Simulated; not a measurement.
# Sr: single points about a listed cell, part 2 of 2

A set of self-consistent runs on Sr under random distortions, further strains and shifts, swapped elements, distortions that keep the symmetry, other functionals, to map its energy surface near the listed cell.

DFT PBE, scalar-relativistic, plane waves, PAW.

## (7) One element swapped, cell strained: Sr → Be, first probe

What differs from the listed cell: Be takes all sites of Sr, and lengths are scaled by 0.695 as a first guess of the size; strain xx, yy, zz, yz, xz, xy = -3.3, -3.3, -0.3, +0.0, +0.0, +0.0 %.

File input.yaml:

```yaml
crystal:
  lattice:
    - [7.3907802748, 0.0, 0.0]
    - [-3.6953901374, 6.4006034717, 0.0]
    - [0.0, 0.0, 3.0660723975]
  atoms:
    - { symbol: Be, position: [0.0, 0.0, 0.0] }
basis:
  ecutwfc: 420
kpoints:
  mp_grid: { grid: [3, 3, 6] }
hamiltonian:
  xc: pbe
scf:
  occupations: { method: gaussian, width: 0.1 }
output:
  forces: true
  stress: true
  eigenvalues: true
```

The run is started by

```console
> dft run input.yaml --threads 1 --pin off --max-ram 1331MiB --backend cpu --events-out ev --progress --plain --runs-dir out
```

The program printed (excerpt; [...] marks lines left out):

```text
Warning: RAYON_NUM_THREADS=1 ignored (pool sized by the plan → 1); use --threads N
[...]
Pseudopotentials: kind: paw
Pseudopotential: Be, paw, valence charge 2, recommended cutoff 420 eV (normal), Be.paw
Functional definition: PBE
[...]
Crystal: 1 atoms, lattice volume = 145.042 Å³
Basis set: ecut = 420 eV, 2819 PW (Γ), exchange–correlation on 100×100×48 points (8 copies of the dense FFT grid, shifted against one another)
Bands: 5, of which v1, the nominal top of the filled ones, is band 1 counted from 1 (0 counted from 0)
Symmetry: 24 space group operations
Space group: P6/mmm (ITA 191), of the structure as read, at distance tolerance 5.3e-5 Å
k-points: 12 of 54
[...]
SCF iter   1: F=—  HF=-89.319028 eV  |F-HF|=—  |Δ(HF+E_count)|=         —  Δρ=3.82e-3  dr2=3.80e-2  ethr=1.77e-3  ⟨swp⟩=5.2  Hψ=636  notcnv=0
[...]
SCF iter   7: F=-89.316948 eV  HF=-89.316948 eV  |F-HF|=2.23e-8  |Δ(HF+E_count)|=   1.14e-6  Δρ=5.99e-6  dr2=8.09e-8  ethr=5.00e-9  ⟨swp⟩=5.2  Hψ=326  notcnv=0
[...]
SCF converged after 7 iterations
Free energy (F): -89.316948 eV
[...]
E sigma→0 (E₀):  -89.308663 eV
Entropy (-TS):   -0.016570 eV (-16.570 meV/atom)
Fermi energy:    -2.642728 eV
[...]
--- Forces (eV/Å), atoms counted from 1 ---
  atom   1  Be     0.00000000    -0.00000000     0.00000000
[...]
--- Stress (GPa, compression-positive) ---
       -0.006343      -0.000000       0.000000
        0.000000      -0.006343       0.000000
        0.000000       0.000000      -3.344903
  P = ⅓ Tr σ = -1.1192 GPa (-11.192 kbar)
--- Band table (eV; the first three rows and the last of 12) ---
  k-point 0: bands = ["-5.8461", "-1.7124", "-1.7124", "0.3086", "2.3606"]
[...]
```

Run time: 2.6 s. Hardware: 1 thread of an x86-64 CPU, shared host; peak memory 0.32 GiB.

## (8) One element swapped, cell strained: Sr → Be

Edit input.yaml of step 7 so:

```diff
@@ -10,3 +10,3 @@
 kpoints:
-  mp_grid: { grid: [3, 3, 6] }
+  mp_grid: { grid: [9, 9, 14] }
 hamiltonian:
```

The run is started by

```console
> dft run input.yaml --threads 1 --pin off --max-ram 1331MiB --backend cpu --events-out ev --progress --plain --runs-dir out
```

The program printed (excerpt; [...] marks lines left out):

```text
Warning: RAYON_NUM_THREADS=1 ignored (pool sized by the plan → 1); use --threads N
[...]
[... 3 set-up lines as earlier in the session ...]
[...]
Crystal: 1 atoms, lattice volume = 145.042 Å³
Basis set: ecut = 420 eV, 2819 PW (Γ), exchange–correlation on 100×100×48 points (8 copies of the dense FFT grid, shifted against one another)
Bands: 5, of which v1, the nominal top of the filled ones, is band 1 counted from 1 (0 counted from 0)
[... 2 set-up lines as earlier in the session ...]
k-points: 96 of 1134
[...]
SCF iter   1: F=—  HF=-89.399586 eV  |F-HF|=—  |Δ(HF+E_count)|=         —  Δρ=2.79e-3  dr2=2.19e-2  ethr=1.77e-3  ⟨swp⟩=5.8  Hψ=5336  notcnv=0
[...]
SCF iter   6: F=-89.399142 eV  HF=-89.399142 eV  |F-HF|=2.51e-8  |Δ(HF+E_count)|=   9.90e-7  Δρ=2.07e-6  dr2=7.42e-9  ethr=5.00e-9  ⟨swp⟩=5.6  Hψ=2699  notcnv=0
[...]
SCF converged after 6 iterations
Free energy (F): -89.399142 eV
[...]
E sigma→0 (E₀):  -89.395621 eV
Entropy (-TS):   -0.007043 eV (-7.043 meV/atom)
Fermi energy:    -2.664451 eV
[...]
--- Forces (eV/Å), atoms counted from 1 ---
  atom   1  Be     0.00000000     0.00000000     0.00000000
[...]
--- Stress (GPa, compression-positive) ---
       -0.005892      -0.000000       0.000000
       -0.000000      -0.005892       0.000000
        0.000000       0.000000      -3.198147
  P = ⅓ Tr σ = -1.0700 GPa (-10.700 kbar)
--- Band table (eV; the first three rows and the last of 96) ---
  k-point 0: bands = ["-5.8664", "-1.7260", "-1.7260", "0.3082", "2.3611"]
[...]
```

Wall time 9.3 s (1 thread of an x86-64 CPU, shared host); peak memory 0.43 GiB.

## (9) Random moves and strain, cell strained

What differs from the listed cell: strain xx, yy, zz, yz, xz, xy = +1.0, +6.9, +4.0, -0.3, -0.9, -0.2 %.

File input.yaml:

```yaml
crystal:
  lattice:
    - [11.0931112135, -0.0191184761, -0.0940541125]
    - [-5.5631126928, 10.1816048609, 0.0145789739]
    - [-0.0378447179, -0.0150759916, 4.5988406088]
  atoms:
    - { symbol: Sr, position: [0.0, 0.0, 0.0] }
basis:
  ecutwfc: 420
kpoints:
  mp_grid: { grid: [6, 6, 8] }
hamiltonian:
  xc: pbe
scf:
  occupations: { method: gaussian, width: 0.05 }
output:
  forces: true
  stress: true
  eigenvalues: true
```

The run is started by

```console
> dft run input.yaml --threads 1 --pin off --max-ram 1331MiB --backend cpu --events-out ev --progress --plain --runs-dir out
```

The program printed (excerpt; [...] marks lines left out):

```text
Warning: RAYON_NUM_THREADS=1 ignored (pool sized by the plan → 1); use --threads N
[...]
[... 3 set-up lines as earlier in the session ...]
[...]
Crystal: 1 atoms, lattice volume = 518.888 Å³
Basis set: ecut = 420 eV, 10141 PW (Γ), exchange–correlation on 150×160×64 points (8 copies of the dense FFT grid, shifted against one another)
Bands: 9, of which v1, the nominal top of the filled ones, is band 5 counted from 1 (4 counted from 0)
Symmetry: 2 space group operations
Space group: P-1 (ITA 2), of the structure as read, at distance tolerance 8.0e-5 Å
k-points: 148 of 288
[...]
SCF iter   1: F=—  HF=-3542.838638 eV  |F-HF|=—  |Δ(HF+E_count)|=         —  Δρ=5.33e-4  dr2=2.28e-3  ethr=1.77e-3  ⟨swp⟩=9.5  Hψ=14602  notcnv=0
[...]
SCF iter   7: F=-3542.841635 eV  HF=-3542.841635 eV  |F-HF|=9.78e-9  |Δ(HF+E_count)|=   1.99e-8  Δρ=1.13e-6  dr2=2.31e-8  ethr=1.00e-9  ⟨swp⟩=7.1  Hψ=7429  notcnv=0
[...]
SCF converged after 7 iterations
Free energy (F): -3542.841635 eV
[...]
E sigma→0 (E₀):  -3542.841635 eV
Fermi energy:    -1.281471 eV
[...]
--- Forces (eV/Å), atoms counted from 1 ---
  atom   1  Sr     0.00000000     0.00000000     0.00000000
[...]
--- Stress (GPa, compression-positive) ---
       -0.000765      -0.000005       0.000280
       -0.000005      -0.000523       0.000112
        0.000280       0.000112      -0.034661
  P = ⅓ Tr σ = -0.0120 GPa (-0.120 kbar)
--- Band table (eV; the first three rows and the last of 148) ---
  k-point 0: bands = ["-39.6524", "-21.6169", "-21.6169", "-21.4931", "-3.3168", "-0.7391", "-0.7363", "-0.7230", "-0.3866"]
[...]
```

Wall time 74 s (1 thread of an x86-64 CPU, shared host); peak memory 1.1 GiB.

## (10) A distortion that keeps the symmetry

What differs from the listed cell: strain xx, yy, zz, yz, xz, xy = +1.9, +1.9, +0.4, +0.0, +0.0, +0.0 %.

Edit input.yaml of step 9 so:

```diff
@@ -2,5 +2,5 @@
   lattice:
-    - [11.0931112135, -0.0191184761, -0.0940541125]
-    - [-5.5631126928, 10.1816048609, 0.0145789739]
-    - [-0.0378447179, -0.0150759916, 4.5988406088]
+    - [11.2007899871, 0.0, 0.0]
+    - [-5.6003949936, 9.7001686712, 0.0]
+    - [0.0, 0.0, 4.4405648024]
   atoms:
```

The run is started by

```console
> dft run input.yaml --threads 1 --pin off --max-ram 1331MiB --backend cpu --events-out ev --progress --plain --runs-dir out
```

The program printed (excerpt; [...] marks lines left out):

```text
Warning: RAYON_NUM_THREADS=1 ignored (pool sized by the plan → 1); use --threads N
[...]
[... 3 set-up lines as earlier in the session ...]
[...]
Crystal: 1 atoms, lattice volume = 482.465 Å³
Basis set: ecut = 420 eV, 9393 PW (Γ), exchange–correlation on 150×150×60 points (8 copies of the dense FFT grid, shifted against one another)
Bands: 9, of which v1, the nominal top of the filled ones, is band 5 counted from 1 (4 counted from 0)
[... 2 set-up lines as earlier in the session ...]
k-points: 35 of 288
[...]
SCF iter   1: F=—  HF=-3542.836536 eV  |F-HF|=—  |Δ(HF+E_count)|=         —  Δρ=6.29e-4  dr2=2.81e-3  ethr=1.77e-3  ⟨swp⟩=8.9  Hψ=3290  notcnv=0
[...]
SCF iter   7: F=-3542.839313 eV  HF=-3542.839313 eV  |F-HF|=2.00e-8  |Δ(HF+E_count)|=   3.54e-8  Δρ=1.66e-6  dr2=4.54e-8  ethr=1.00e-9  ⟨swp⟩=7.2  Hψ=1780  notcnv=0
[...]
SCF converged after 7 iterations
Free energy (F): -3542.839313 eV
[...]
E sigma→0 (E₀):  -3542.839313 eV
Entropy (-TS):   -0.000000 eV (-0.000 meV/atom)
Fermi energy:    -1.127564 eV
[...]
--- Forces (eV/Å), atoms counted from 1 ---
  atom   1  Sr     0.00000000    -0.00000000     0.00000000
[...]
--- Stress (GPa, compression-positive) ---
       -0.000829       0.000000       0.000000
        0.000000      -0.000829       0.000000
        0.000000       0.000000       0.088919
  P = ⅓ Tr σ = 0.0291 GPa (0.291 kbar)
--- Band table (eV; the first three rows and the last of 35) ---
  k-point 0: bands = ["-39.5108", "-21.4824", "-21.4824", "-21.3401", "-3.3127", "-0.7013", "-0.6827", "-0.6827", "-0.3144"]
[...]
```

Run time: 16 s. Hardware: 1 thread of an x86-64 CPU, shared host; peak memory 0.59 GiB.

## (11) Results

This closing draws on all 2 parts.

```
step                                             case  energy (meV/atom)  pressure (GPa)  largest force (eV/Å)  gap on the mesh (eV)
   2                  a change within the space group               +0.0             0.0                  0.00                  0.36
   3                  a change within the space group              +10.6             0.1                  0.00                  0.27
   4     another functional, on a distorted cell: LDA                n/a             0.0                  0.00                  0.39
   5  another functional, on a distorted cell: PBEsol                n/a             0.0                  0.00                  0.38
   6                  a change within the space group              +75.2             0.2                  0.00                  0.06
   8      one element swapped, cell strained: Sr → Be                n/a            -1.1                  0.00                  0.05
   9           random moves and strain, cell strained               +0.8             0.0                  0.00                  0.39
  10             a distortion that keeps the symmetry               +3.2             0.0                  0.00                  0.31
```

Energies are counted from step 2, with the smearing taken to zero. Other atoms or functionals have another zero of energy (n/a). 

What this shows: With one atom in the cell, moving it shifts the whole crystal, so no force arises from that. Among the distorted cells of the listed formula and level the gap runs from 0.06 eV to 0.39 eV.

These are semilocal Kohn-Sham gaps, which aren't the measured quantity. Such gaps usually fall short of the measured ones.
